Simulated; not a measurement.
Here is a calculation.

input.yaml

```yaml
crystal:
  lattice:
    - [-2.022982, 2.022982, 3.673617]
    - [2.022982, -2.022982, 3.673617]
    - [2.022982, 2.022982, -3.673617]
  atoms:
    - { symbol: Cu, position: [0.0, 0.0, 0.0] }
    - { symbol: Cu, position: [0.75, 0.25, 0.5] }
    - { symbol: Cu, position: [0.25, 0.75, 0.5] }
    - { symbol: O, position: [0.5, 0.0, 0.5] }
    - { symbol: O, position: [0.0, 0.5, 0.5] }
hamiltonian:
  xc: pbesol
  pseudopotentials: { kind: paw }
kpoints:
  mp_grid: { grid: [8, 8, 8] }
scf:
  occupations: { method: fermi_dirac, width: 0.05 }
  n_extra_bands: 12
output:
  forces: true
  stress: true
  eigenvalues: true
  dos: { projected: false, de: 0.05, nscf_kmesh: { grid: [12, 12, 12] } }
  write_density: true
  write_potential: true
  elf: true
  volumetric_format: npy
```

Potentials or basis: built-in PAW.

Run with:

```sh
$ dft run input.yaml --threads 2 --pin off --max-ram 5632MiB --backend cpu --events-out ev --progress --plain --runs-dir out
```

(1) Predict the pressure.

(2) Estimate the band gap on the k mesh.

(3) Estimate the density of states at the Fermi level.

## Answers

(1) -6.2 GPa.

(2) none (metal or under the smearing width).

(3) 2.10 states/eV per cell.

Caveat: the pressure holds a Pulay correction of +0.5 GPa for the finite cutoff; an odd number of electrons without spin polarisation forces a metal; a magnetic or distorted state may lie lower; the run has no spin polarisation; semilocal functionals often make such compounds metallic where correlation or magnetic order opens a gap, which also shifts bond lengths; the PAW data sets come from PBE, with cores solved anew for the run's functional, which leaves a small shift of forces and pressure.

Run time: the run behind this (5 atoms in its input) took 13 s (wall time) on 2 threads of Arm Neoverse V1, with a peak memory of 0.52 GiB. The host was shared, so the time is rough. The program was a development build.
